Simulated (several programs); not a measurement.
**What each method gives for BiOBr (P4/nmm)**

A 6-atom cell of BiOBr started from a crystallographic database, relaxed with r2SCAN+rVV10 in the unnamed code, was computed with several methods. Space group P4/nmm (No. 129), tetragonal; conventional cell a = 3.919 Å, c = 8.159 Å, 20.89 Å³ an atom. Around Bi lie 4 O at 2.32 Å and 4 Br at 3.18 Å; around Br lie 4 Bi at 3.18 Å; around O lie 4 Bi at 2.32 Å. No spin polarisation and no zero-point or thermal motion.

```
Bi Br O
1.0
     3.91937    0.00000    0.00000
     0.00000    3.91937    0.00000
     0.00000    0.00000    8.15854
Bi Br O
2 2 2
Direct
  0.00000 0.50000 0.15254
  0.50000 0.00000 0.84746
  0.00000 0.50000 0.65756
  0.50000 0.00000 0.34244
  0.00000 0.00000 0.00000
  0.50000 0.50000 0.00000
```

Gaps and times are for a single point on this cell; volume and bulk modulus come from each method's own relaxation or energy curve at fixed shape, which is too stiff where a cell has free coordinates or axes. Times are rough, from shared hosts (AMD EPYC 7R13 Processor; Arm Neoverse V2; NVIDIA H100 80GB HBM3), and each method has its own mesh and cell size. A double dagger marks a value from a curve with shape and coordinates held. The energy curve of GFN1-xTB (tblite) is jagged, so its SCF state, and with it the gap, is in doubt. PM6 (MOPAC), PM7 (MOPAC), GFN1-xTB (tblite), GFN2-xTB (tblite) treat a cluster of cells at its zone centre, which samples few k points: where these miss a band edge, the gap comes out too large for that reason alone. Gaps from k meshes are read at a limited set of points (mesh, symmetry points, PBE's band edges), so each method's own least gap may be somewhat smaller. xTB and the PM methods were fitted mostly to molecules, and can miss a solid's gap by electronvolts. Minimal bases can be far off for gaps. Times of the plane-wave rungs are withheld (a dash), since they come from other jobs, hosts and meshes; the meshes of hybrids and Hartree-Fock don't converge their gaps to the digits shown. Curves at held shape can't give the bulk modulus of a layered or molecular crystal, so none is listed. GLLB-SC's gap includes the derivative discontinuity. d marks a direct gap, i an indirect one (no mark: not told apart), a dash a value that wasn't computed or didn't pass its checks.

```
                          method              kind  gap (eV)  own volume (Å³/atom)  bulk modulus (GPa)  atoms computed  processor time
                      PBE-D3(BJ)         semilocal         –                 20.99                   –               6               –
                    r2SCAN+rVV10         semilocal         –                 20.89                   –               6               –
                          PBE-D4         semilocal         –                 20.98                   –               6               –
               GFN1-xTB (tblite)     tight binding      2.37                     –                   –         cluster               –
light PBE (260 eV, its own mesh)  light plane-wave    2.11 i                     –                   –               6           1.5 s
               GFN2-xTB (tblite)     tight binding      2.66                20.43‡                   –         cluster               –
                     PM6 (MOPAC)    semi-empirical      4.86                     –                   –         cluster               –
                             LDA         semilocal    2.04 i                     –                   –               6               –
                     PM7 (MOPAC)    semi-empirical      3.71                20.32‡                   –         cluster               –
                             PBE         semilocal    2.17 i                     –                   –               6               –
                  PBE/SZV (CP2K)       small basis    1.57 i                     –                   –               6               –
                         PBE+SOC         semilocal    1.85 i                     –                   –               6               –
                 PBE/DZVP (CP2K)       small basis    2.10 i                22.37‡                   –               6               –
                          r2SCAN         semilocal    2.55 i                     –                   –               6               –
                            PBE0            hybrid    3.72 i                     –                   –               6               –
                  GLLB-SC (GPAW)   model potential      3.85                     –                   –               6               –
                           HSE06            hybrid    3.04 i                     –                   –               6               –
                         r2SCAN0            hybrid    3.99 i                     –                   –               6               –
                        DDH-PBE0            hybrid    3.09 i                     –                   –               6               –
```

Against HSE06 (3.04 eV) the nearest gap at the points sampled is that of DDH-PBE0 (+0.05 eV) and the farthest that of PM6 (MOPAC) (+1.82 eV). HSE06 is only a yardstick of convenience, and nearness to it can be luck.

Only the rows marked +SOC include spin-orbit coupling.
